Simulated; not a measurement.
# CHGeP (triplet): wB97M-V, B2PLYP, RPA-PBE over vertical spin and charge gaps and displaced geometries, cc-pVDZ

Aim: run CHGeP (triplet) with these functionals over vertical spin and charge gaps and displaced geometries, and hold them against the top wave-function level at the same points.

Program: an electronic-structure code, Gaussian basis. Level of theory: cc-pVDZ, all electrons in the functionals, frozen cores in the correlation of double hybrids and RPA. These are calculated values, not measurements.

To be run: wB97M-V, B2PLYP, RPA-PBE, at charge 0, triplet; charge 0, singlet; charge 0, quintet; charge 1, doublet; charge 1, quartet; displaced geometry v1; displaced geometry v2.

28 further runs of the same task are left out: 4 for a mislabelled method, 8 that didn't finish, 16 set aside as unsound or not needed.

## (1) The system

The geometry is a PBE0/def2-TZVP stationary point (not a proven minimum). No spin-orbit coupling is included. The filled d shell of Ge may be among the frozen orbitals whatever the setting's name suggests; the logs give the count.

4 atoms, charge 0, spin multiplicity 3.

Atoms are counted from 1 here; the program's logs count them from 0.

Bond lengths: C1–P2 1.655 Å, P2–Ge3 2.229 Å, Ge3–H4 1.554 Å. Angles: C1–P2–Ge3 111.8°, P2–Ge3–H4 113.9°.

No dispersion term is added; wB97M-V holds VV10 nonlocal correlation.

The geometry shown and the zero of energy belong to the point charge 0, triplet. The yardstick, UCCSD(T), and other wave-function levels (R restricted, U unrestricted, valence and pair active spaces) come from earlier runs.

## (2) wB97M-V, charge 0, triplet

in.yaml

```yaml
crystal:
  periodic: [false, false, false]
  atoms:
    - {symbol: C, position_ang: [0.000000, -0.784213, 2.275657]}
    - {symbol: P, position_ang: [0.000000, 0.518760, 1.254642]}
    - {symbol: Ge, position_ang: [0.000000, -0.106539, -0.885057]}
    - {symbol: H, position_ang: [0.000000, 1.081369, -1.887679]}
basis:
  gaussian: {orbitals: cc-pVDZ}
magnetization: {spin_polarized: true, initial_magnetization: 2}
hamiltonian: {xc: {name: wB97M-V}}
output: {orbitals: {seedname: orbitals}}
```

On the command line:

```bash
$ dft run in.yaml --threads 1 --pin off --events-out ev --progress --plain --max-ram 2393MiB
```

What it wrote, cut to the lines that bear on the results:

```text
Functional definition: wB97M-V
  name "wB97M-V"
  cite "Mardirossian & Head-Gordon, J. Chem. Phys. 144, 214110 (2016) doi:10.1063/1.4952647"
  cite "Becke, J. Chem. Phys. 107, 8554 (1997) doi:10.1063/1.475007"
  cite "Vydrov & Van Voorhis, J. Chem. Phys. 133, 244103 (2010) doi:10.1063/1.3521275"
  # Of w^i u^j: cxij and so on, Table III.
[...]
  gx(w, u) = 1 - cx + cx01*u + cx10*w
  gss(w, u) = css00 + css04*u^4 + css10*w + css20*w^2 + css43*w^4*u^3
  gos(w, u) = cos00 + cos10*w + (cos20 + cos21*u)*w^2 + (cos60 + cos61*u)*w^6
[...]
      + integral(e_c_pw_mod_opposite_spin*gos(b97_w_opposite, b97_u_opposite)) + vv10(b, c)
697 factors; integrals over basis functions are off by at most 1.2e-3 eV
191 factors; integrals over basis functions are off by at most 7.8e-6 eV
[...]
mean field -66849.44217187 eV, -2456.6716876368 hartree, gradient 5.0e-5 eV, S^2 2.058092; 3 other end points of the search recorded, 0 dependent functions left out
reference -66849.44220429 eV, -2456.6716888282 hartree; 28, 26 occupied and 36, 38 virtual orbitals, 697 factors
Total energy: -66849.44220429 eV, -2456.6716888282 hartree
```

Wall time 19 s (1 thread of Arm Neoverse V2, shared host); peak memory 0.28 GiB.

From the report: ⟨S²⟩ of the determinant 2.058 (pure triplet: 2.00).

## (3) wB97M-V, charge 0, singlet

in.yaml, as its differences from that of step 2:

```diff
@@ -9,3 +9,3 @@
   gaussian: {orbitals: cc-pVDZ}
-magnetization: {spin_polarized: true, initial_magnetization: 2}
+magnetization: {spin_polarized: true, initial_magnetization: 0}
 hamiltonian: {xc: {name: wB97M-V}}
```

Same command.

What it wrote, cut to the lines that bear on the results:

```text
Functional definition: wB97M-V
  name "wB97M-V"
  cite "Mardirossian & Head-Gordon, J. Chem. Phys. 144, 214110 (2016) doi:10.1063/1.4952647"
  cite "Becke, J. Chem. Phys. 107, 8554 (1997) doi:10.1063/1.475007"
  cite "Vydrov & Van Voorhis, J. Chem. Phys. 133, 244103 (2010) doi:10.1063/1.3521275"
  # Of w^i u^j: cxij and so on, Table III.
[...]
  gx(w, u) = 1 - cx + cx01*u + cx10*w
  gss(w, u) = css00 + css04*u^4 + css10*w + css20*w^2 + css43*w^4*u^3
  gos(w, u) = cos00 + cos10*w + (cos20 + cos21*u)*w^2 + (cos60 + cos61*u)*w^6
[...]
      + integral(e_c_pw_mod_opposite_spin*gos(b97_w_opposite, b97_u_opposite)) + vv10(b, c)
697 factors; integrals over basis functions are off by at most 1.2e-3 eV
191 factors; integrals over basis functions are off by at most 7.8e-6 eV
[...]
mean field -66850.30441970 eV, -2456.7033746601 hartree, gradient 1.5e-5 eV, S^2 0.000000; 2 other end points of the search recorded, 0 dependent functions left out
reference -66850.30445298 eV, -2456.7033758831 hartree; 27, 27 occupied and 37, 37 virtual orbitals, 697 factors
Total energy: -66850.30445298 eV, -2456.7033758831 hartree
```

Wall time 21 s (1 thread of Arm Neoverse V2, shared host); peak memory 0.29 GiB.

From the report: ⟨S²⟩ of the determinant 0.000 (pure singlet: 0.00).

From charge 0, triplet: -0.862 eV.

## (4) wB97M-V, charge 0, quintet

in.yaml, as its differences from that of step 3:

```diff
@@ -9,4 +9,4 @@
   gaussian: {orbitals: cc-pVDZ}
-magnetization: {spin_polarized: true, initial_magnetization: 0}
+magnetization: {spin_polarized: true, initial_magnetization: 4}
 hamiltonian: {xc: {name: wB97M-V}}
-output: {orbitals: {seedname: orbitals}}
+output: {forces: true, orbitals: {seedname: orbitals}}
```

The command is unchanged.

What it wrote, cut to the lines that bear on the results:

```text
Functional definition: wB97M-V
  name "wB97M-V"
  cite "Mardirossian & Head-Gordon, J. Chem. Phys. 144, 214110 (2016) doi:10.1063/1.4952647"
  cite "Becke, J. Chem. Phys. 107, 8554 (1997) doi:10.1063/1.475007"
  cite "Vydrov & Van Voorhis, J. Chem. Phys. 133, 244103 (2010) doi:10.1063/1.3521275"
  # Of w^i u^j: cxij and so on, Table III.
[...]
  gx(w, u) = 1 - cx + cx01*u + cx10*w
  gss(w, u) = css00 + css04*u^4 + css10*w + css20*w^2 + css43*w^4*u^3
  gos(w, u) = cos00 + cos10*w + (cos20 + cos21*u)*w^2 + (cos60 + cos61*u)*w^6
[...]
      + integral(e_c_pw_mod_opposite_spin*gos(b97_w_opposite, b97_u_opposite)) + vv10(b, c)
697 factors; integrals over basis functions are off by at most 1.2e-3 eV
191 factors; integrals over basis functions are off by at most 7.8e-6 eV
[...]
mean field -66847.98466691 eV, -2456.6181253177 hartree, gradient 5.2e-5 eV, S^2 6.096113; 1 other end points of the search recorded, 0 dependent functions left out
[...]
reference -66847.98469896 eV, -2456.6181264953 hartree; 29, 25 occupied and 35, 39 virtual orbitals, 697 factors
Total energy: -66847.98469896 eV, -2456.6181264953 hartree
Atom 0 at     0.000000    -0.784213     2.275657 Å, force    -0.000000    -1.162862     0.143759 eV/Å
Atom 1 at     0.000000     0.518760     1.254642 Å, force     0.000000     1.671707     0.017302 eV/Å
Atom 2 at     0.000000    -0.106539    -0.885057 Å, force    -0.000000    -0.446616    -0.203538 eV/Å
Atom 3 at     0.000000     1.081369    -1.887679 Å, force    -0.000000    -0.062228     0.042477 eV/Å
Dipole moment:    -0.000000     0.041057    -0.249341 e Å
```

Run time: 17 s. Hardware: 1 thread of Arm Neoverse V2, shared host; peak memory 0.28 GiB.

From the report: ⟨S²⟩ of the determinant 6.096 (pure quintet: 6.00).

From charge 0, triplet: +1.458 eV.

## (5) wB97M-V, charge 1, doublet

in.yaml, as its differences from that of step 4:

```diff
@@ -9,3 +9,4 @@
   gaussian: {orbitals: cc-pVDZ}
-magnetization: {spin_polarized: true, initial_magnetization: 4}
+total_charge: 1
+magnetization: {spin_polarized: true, initial_magnetization: 1}
 hamiltonian: {xc: {name: wB97M-V}}
```

Launched as before.

What it wrote, cut to the lines that bear on the results:

```text
Functional definition: wB97M-V
  name "wB97M-V"
  cite "Mardirossian & Head-Gordon, J. Chem. Phys. 144, 214110 (2016) doi:10.1063/1.4952647"
  cite "Becke, J. Chem. Phys. 107, 8554 (1997) doi:10.1063/1.475007"
  cite "Vydrov & Van Voorhis, J. Chem. Phys. 133, 244103 (2010) doi:10.1063/1.3521275"
  # Of w^i u^j: cxij and so on, Table III.
[...]
  gx(w, u) = 1 - cx + cx01*u + cx10*w
  gss(w, u) = css00 + css04*u^4 + css10*w + css20*w^2 + css43*w^4*u^3
  gos(w, u) = cos00 + cos10*w + (cos20 + cos21*u)*w^2 + (cos60 + cos61*u)*w^6
[...]
      + integral(e_c_pw_mod_opposite_spin*gos(b97_w_opposite, b97_u_opposite)) + vv10(b, c)
697 factors; integrals over basis functions are off by at most 1.2e-3 eV
191 factors; integrals over basis functions are off by at most 7.8e-6 eV
[...]
mean field -66841.54554834 eV, -2456.3814920746 hartree, gradient 4.2e-5 eV, S^2 0.797023; 6 other end points of the search recorded, 0 dependent functions left out
[...]
reference -66841.54558231 eV, -2456.3814933230 hartree; 27, 26 occupied and 37, 38 virtual orbitals, 697 factors
Total energy: -66841.54558231 eV, -2456.3814933230 hartree
Atom 0 at     0.000000    -0.784213     2.275657 Å, force    -0.000000    -1.004806     0.237935 eV/Å
Atom 1 at     0.000000     0.518760     1.254642 Å, force     0.000000     1.432416    -0.114492 eV/Å
Atom 2 at     0.000000    -0.106539    -0.885057 Å, force    -0.000000    -0.557141    -0.116706 eV/Å
Atom 3 at     0.000000     1.081369    -1.887679 Å, force     0.000000     0.129531    -0.006737 eV/Å
Dipole moment:    -0.000000     0.175208    -0.526155 e Å
```

Run time: 24 s. Hardware: 1 thread of Arm Neoverse V2, shared host; peak memory 0.29 GiB.

From the report: ⟨S²⟩ of the determinant 0.797 (pure doublet: 0.75).

From charge 0, triplet: +7.897 eV.

## (6) wB97M-V, charge 1, quartet

in.yaml, as its differences from that of step 5:

```diff
@@ -10,4 +10,4 @@
 total_charge: 1
-magnetization: {spin_polarized: true, initial_magnetization: 1}
+magnetization: {spin_polarized: true, initial_magnetization: 3}
 hamiltonian: {xc: {name: wB97M-V}}
-output: {forces: true, orbitals: {seedname: orbitals}}
+output: {orbitals: {seedname: orbitals}}
```

Launched as before.

What it wrote, cut to the lines that bear on the results:

```text
Functional definition: wB97M-V
  name "wB97M-V"
  cite "Mardirossian & Head-Gordon, J. Chem. Phys. 144, 214110 (2016) doi:10.1063/1.4952647"
  cite "Becke, J. Chem. Phys. 107, 8554 (1997) doi:10.1063/1.475007"
  cite "Vydrov & Van Voorhis, J. Chem. Phys. 133, 244103 (2010) doi:10.1063/1.3521275"
  # Of w^i u^j: cxij and so on, Table III.
[...]
  gx(w, u) = 1 - cx + cx01*u + cx10*w
  gss(w, u) = css00 + css04*u^4 + css10*w + css20*w^2 + css43*w^4*u^3
  gos(w, u) = cos00 + cos10*w + (cos20 + cos21*u)*w^2 + (cos60 + cos61*u)*w^6
[...]
      + integral(e_c_pw_mod_opposite_spin*gos(b97_w_opposite, b97_u_opposite)) + vv10(b, c)
697 factors; integrals over basis functions are off by at most 1.2e-3 eV
191 factors; integrals over basis functions are off by at most 7.8e-6 eV
[...]
mean field -66840.17030547 eV, -2456.3309528314 hartree, gradient 8.4e-6 eV, S^2 3.935785; 5 other end points of the search recorded, 0 dependent functions left out
reference -66840.17033847 eV, -2456.3309540441 hartree; 28, 25 occupied and 36, 39 virtual orbitals, 697 factors
Total energy: -66840.17033847 eV, -2456.3309540441 hartree
```

Run time: 27 s. Hardware: 1 thread of Arm Neoverse V2, shared host; peak memory 0.29 GiB.

From the report: ⟨S²⟩ of the determinant 3.936 (pure quartet: 3.75).

From charge 0, triplet: +9.272 eV.

## (7) wB97M-V, displaced geometry v1

in.yaml

```yaml
crystal:
  periodic: [false, false, false]
  atoms:
    - {symbol: C, position_ang: [-0.028651, -0.806641, 2.312312]}
    - {symbol: P, position_ang: [-0.029485, 0.480189, 1.280144]}
    - {symbol: Ge, position_ang: [0.018479, -0.085800, -0.902168]}
    - {symbol: H, position_ang: [-0.084298, 1.039294, -1.874988]}
basis:
  gaussian: {orbitals: cc-pVDZ}
magnetization: {spin_polarized: true, initial_magnetization: 2}
hamiltonian: {xc: {name: wB97M-V}}
output: {forces: true, orbitals: {seedname: orbitals}}
```

The command is unchanged.

What it wrote, cut to the lines that bear on the results:

```text
Functional definition: wB97M-V
  name "wB97M-V"
  cite "Mardirossian & Head-Gordon, J. Chem. Phys. 144, 214110 (2016) doi:10.1063/1.4952647"
  cite "Becke, J. Chem. Phys. 107, 8554 (1997) doi:10.1063/1.475007"
  cite "Vydrov & Van Voorhis, J. Chem. Phys. 133, 244103 (2010) doi:10.1063/1.3521275"
  # Of w^i u^j: cxij and so on, Table III.
[...]
  gx(w, u) = 1 - cx + cx01*u + cx10*w
  gss(w, u) = css00 + css04*u^4 + css10*w + css20*w^2 + css43*w^4*u^3
  gos(w, u) = cos00 + cos10*w + (cos20 + cos21*u)*w^2 + (cos60 + cos61*u)*w^6
[...]
      + integral(e_c_pw_mod_opposite_spin*gos(b97_w_opposite, b97_u_opposite)) + vv10(b, c)
697 factors; integrals over basis functions are off by at most 1.1e-3 eV
191 factors; integrals over basis functions are off by at most 6.1e-6 eV
[...]
mean field -66849.40587982 eV, -2456.6703539285 hartree, gradient 8.4e-6 eV, S^2 2.057702; 4 other end points of the search recorded, 0 dependent functions left out
[...]
reference -66849.40591226 eV, -2456.6703551206 hartree; 28, 26 occupied and 36, 38 virtual orbitals, 697 factors
Total energy: -66849.40591226 eV, -2456.6703551206 hartree
Atom 0 at    -0.028651    -0.806641     2.312312 Å, force     0.016555    -0.149758    -0.044340 eV/Å
Atom 1 at    -0.029485     0.480189     1.280144 Å, force    -0.021694     0.291946     0.042574 eV/Å
Atom 2 at     0.018479    -0.085800    -0.902168 Å, force     0.067032    -0.987741     0.644298 eV/Å
Atom 3 at    -0.084298     1.039294    -1.874988 Å, force    -0.061893     0.845554    -0.642531 eV/Å
Dipole moment:     0.005481     0.253091    -0.636738 e Å
```

Wall time 27 s (1 thread of Arm Neoverse V2, shared host); peak memory 0.28 GiB.

From the report: ⟨S²⟩ of the determinant 2.058 (pure triplet: 2.00).

From charge 0, triplet: +0.036 eV.

## (8) wB97M-V, displaced geometry v2

in.yaml

```yaml
crystal:
  periodic: [false, false, false]
  atoms:
    - {symbol: C, position_ang: [0.098795, -0.770772, 2.270265]}
    - {symbol: P, position_ang: [-0.066079, 0.540574, 1.260844]}
    - {symbol: Ge, position_ang: [0.010541, -0.117148, -0.887035]}
    - {symbol: H, position_ang: [0.093650, 1.015490, -1.871443]}
basis:
  gaussian: {orbitals: cc-pVDZ}
magnetization: {spin_polarized: true, initial_magnetization: 2}
hamiltonian: {xc: {name: wB97M-V}}
output: {forces: true, orbitals: {seedname: orbitals}}
```

Launched as before.

What it wrote, cut to the lines that bear on the results:

```text
Functional definition: wB97M-V
  name "wB97M-V"
  cite "Mardirossian & Head-Gordon, J. Chem. Phys. 144, 214110 (2016) doi:10.1063/1.4952647"
  cite "Becke, J. Chem. Phys. 107, 8554 (1997) doi:10.1063/1.475007"
  cite "Vydrov & Van Voorhis, J. Chem. Phys. 133, 244103 (2010) doi:10.1063/1.3521275"
  # Of w^i u^j: cxij and so on, Table III.
[...]
  gx(w, u) = 1 - cx + cx01*u + cx10*w
  gss(w, u) = css00 + css04*u^4 + css10*w + css20*w^2 + css43*w^4*u^3
  gos(w, u) = cos00 + cos10*w + (cos20 + cos21*u)*w^2 + (cos60 + cos61*u)*w^6
[...]
      + integral(e_c_pw_mod_opposite_spin*gos(b97_w_opposite, b97_u_opposite)) + vv10(b, c)
698 factors; integrals over basis functions are off by at most 1.1e-3 eV
191 factors; integrals over basis functions are off by at most 6.1e-6 eV
[...]
mean field -66849.42838610 eV, -2456.6711810190 hartree, gradient 5.1e-5 eV, S^2 2.054524; 4 other end points of the search recorded, 0 dependent functions left out
[...]
reference -66849.42841850 eV, -2456.6711822099 hartree; 28, 26 occupied and 36, 38 virtual orbitals, 698 factors
Total energy: -66849.42841850 eV, -2456.6711822099 hartree
Atom 0 at     0.098795    -0.770772     2.270265 Å, force    -0.047513     0.188183    -0.296601 eV/Å
Atom 1 at    -0.066079     0.540574     1.260844 Å, force     0.029809    -0.043916     0.445069 eV/Å
Atom 2 at     0.010541    -0.117148    -0.887035 Å, force    -0.001675    -0.777674     0.390369 eV/Å
Atom 3 at     0.093650     1.015490    -1.871443 Å, force     0.019379     0.633407    -0.538837 eV/Å
Dipole moment:    -0.026857     0.237438    -0.589204 e Å
```

Run time: 22 s. Hardware: 1 thread of Arm Neoverse V2, shared host; peak memory 0.28 GiB.

From the report: ⟨S²⟩ of the determinant 2.055 (pure triplet: 2.00).

From charge 0, triplet: +0.014 eV.

## (9) B2PLYP, charge 0, triplet

in.yaml

```yaml
crystal:
  periodic: [false, false, false]
  atoms:
    - {symbol: C, position_ang: [0.000000, -0.784213, 2.275657]}
    - {symbol: P, position_ang: [0.000000, 0.518760, 1.254642]}
    - {symbol: Ge, position_ang: [0.000000, -0.106539, -0.885057]}
    - {symbol: H, position_ang: [0.000000, 1.081369, -1.887679]}
basis:
  gaussian: {orbitals: cc-pVDZ}
magnetization: {spin_polarized: true, initial_magnetization: 2}
hamiltonian: {xc: {name: B2PLYP}}
correlation: {electrons: outside_noble_gas}
```

The command is unchanged.

What it wrote, cut to the lines that bear on the results:

```text
Functional definition: B2PLYP
  name "B2PLYP"
  cite "Grimme, J. Chem. Phys. 124, 034108 (2006) doi:10.1063/1.2148954"
  cite "Becke, Phys. Rev. A 38, 3098 (1988) doi:10.1103/PhysRevA.38.3098"
  cite "Lee, Yang & Parr, Phys. Rev. B 37, 785 (1988) doi:10.1103/PhysRevB.37.785"
[...]
697 factors; integrals over basis functions are off by at most 1.2e-3 eV
[...]
mean field -66834.76786260 eV, -2456.1324167179 hartree, gradient 7.5e-6 eV, S^2 2.269070; 5 other end points of the search recorded, 0 dependent functions left out
20 core orbitals not correlated: weight in the atoms' cores, before any rotation towards them, 0.999 or more for the frozen orbitals, at most 0.000 for the correlated occupied ones
reference -66834.76799485 eV, -2456.1324215778 hartree; 8, 6 occupied and 36, 38 virtual orbitals, 697 factors
second order -9.84213175 eV of doubles, -0.00000000 eV of singles
Total energy: -66837.42537042 eV, -2456.2300783288 hartree
```

Wall time 11 s (1 thread of Arm Neoverse V2, shared host).

From the report: ⟨S²⟩ of the determinant 2.269 (pure triplet: 2.00).

## (10) B2PLYP, charge 0, singlet

in.yaml, as its differences from that of step 9:

```diff
@@ -9,3 +9,3 @@
   gaussian: {orbitals: cc-pVDZ}
-magnetization: {spin_polarized: true, initial_magnetization: 2}
+magnetization: {spin_polarized: true, initial_magnetization: 0}
 hamiltonian: {xc: {name: B2PLYP}}
```

Launched as before.

What it wrote, cut to the lines that bear on the results:

```text
Functional definition: B2PLYP
  name "B2PLYP"
  cite "Grimme, J. Chem. Phys. 124, 034108 (2006) doi:10.1063/1.2148954"
  cite "Becke, Phys. Rev. A 38, 3098 (1988) doi:10.1103/PhysRevA.38.3098"
  cite "Lee, Yang & Parr, Phys. Rev. B 37, 785 (1988) doi:10.1103/PhysRevB.37.785"
[...]
697 factors; integrals over basis functions are off by at most 1.2e-3 eV
[...]
mean field -66835.35069748 eV, -2456.1538355046 hartree, gradient 2.5e-6 eV, S^2 0.164651; 9 other end points of the search recorded, 0 dependent functions left out
20 core orbitals not correlated: weight in the atoms' cores, before any rotation towards them, 0.999 or more for the frozen orbitals, at most 0.000 for the correlated occupied ones
reference -66835.35082889 eV, -2456.1538403340 hartree; 7, 7 occupied and 37, 37 virtual orbitals, 697 factors
second order -11.30845199 eV of doubles, -0.00000000 eV of singles
Total energy: -66838.40411093 eV, -2456.2660463793 hartree
```

It took 21 s on 1 thread of Arm Neoverse V2, shared host.

From the report: ⟨S²⟩ of the determinant 0.165 (pure singlet: 0.00).

From charge 0, triplet: -0.979 eV.

## (11) B2PLYP, charge 0, quintet

in.yaml, as its differences from that of step 10:

```diff
@@ -9,3 +9,3 @@
   gaussian: {orbitals: cc-pVDZ}
-magnetization: {spin_polarized: true, initial_magnetization: 0}
+magnetization: {spin_polarized: true, initial_magnetization: 4}
 hamiltonian: {xc: {name: B2PLYP}}
```

The command is unchanged.

What it wrote, cut to the lines that bear on the results:

```text
Functional definition: B2PLYP
  name "B2PLYP"
  cite "Grimme, J. Chem. Phys. 124, 034108 (2006) doi:10.1063/1.2148954"
  cite "Becke, Phys. Rev. A 38, 3098 (1988) doi:10.1103/PhysRevA.38.3098"
  cite "Lee, Yang & Parr, Phys. Rev. B 37, 785 (1988) doi:10.1103/PhysRevB.37.785"
[...]
697 factors; integrals over basis functions are off by at most 1.2e-3 eV
[...]
mean field -66833.75552277 eV, -2456.0952139152 hartree, gradient 2.1e-6 eV, S^2 6.176772; 0 other end points of the search recorded, 0 dependent functions left out
20 core orbitals not correlated: weight in the atoms' cores, before any rotation towards them, 0.999 or more for the frozen orbitals, at most 0.000 for the correlated occupied ones
reference -66833.75565945 eV, -2456.0952189382 hartree; 9, 5 occupied and 35, 39 virtual orbitals, 697 factors
second order -8.57761104 eV of doubles, -0.00000000 eV of singles
Total energy: -66836.07161444 eV, -2456.1803287140 hartree
```

Run time: 3.9 s. Hardware: 1 thread of Arm Neoverse V2, shared host.

From the report: ⟨S²⟩ of the determinant 6.177 (pure quintet: 6.00).

From charge 0, triplet: +1.354 eV.

## (12) B2PLYP, charge 1, doublet

in.yaml, as its differences from that of step 11:

```diff
@@ -9,3 +9,4 @@
   gaussian: {orbitals: cc-pVDZ}
-magnetization: {spin_polarized: true, initial_magnetization: 4}
+total_charge: 1
+magnetization: {spin_polarized: true, initial_magnetization: 1}
 hamiltonian: {xc: {name: B2PLYP}}
```

Launched as before.

What it wrote, cut to the lines that bear on the results:

```text
Functional definition: B2PLYP
  name "B2PLYP"
  cite "Grimme, J. Chem. Phys. 124, 034108 (2006) doi:10.1063/1.2148954"
  cite "Becke, Phys. Rev. A 38, 3098 (1988) doi:10.1103/PhysRevA.38.3098"
  cite "Lee, Yang & Parr, Phys. Rev. B 37, 785 (1988) doi:10.1103/PhysRevB.37.785"
[...]
697 factors; integrals over basis functions are off by at most 1.2e-3 eV
[...]
mean field -66827.03051892 eV, -2455.8480745820 hartree, gradient 4.3e-6 eV, S^2 1.024356; 10 other end points of the search recorded, 0 dependent functions left out
20 core orbitals not correlated: weight in the atoms' cores, before any rotation towards them, 0.999 or more for the frozen orbitals, at most 0.000 for the correlated occupied ones
reference -66827.03065287 eV, -2455.8480795048 hartree; 7, 6 occupied and 37, 38 virtual orbitals, 697 factors
second order -9.84575899 eV of doubles, -0.00000000 eV of singles
Total energy: -66829.68900780 eV, -2455.9457722465 hartree
```

Run time: 17 s. Hardware: 1 thread of Arm Neoverse V2, shared host.

From the report: ⟨S²⟩ of the determinant 1.024 (pure doublet: 0.75).

From charge 0, triplet: +7.736 eV.

(Part 1 of 2 ends here.)
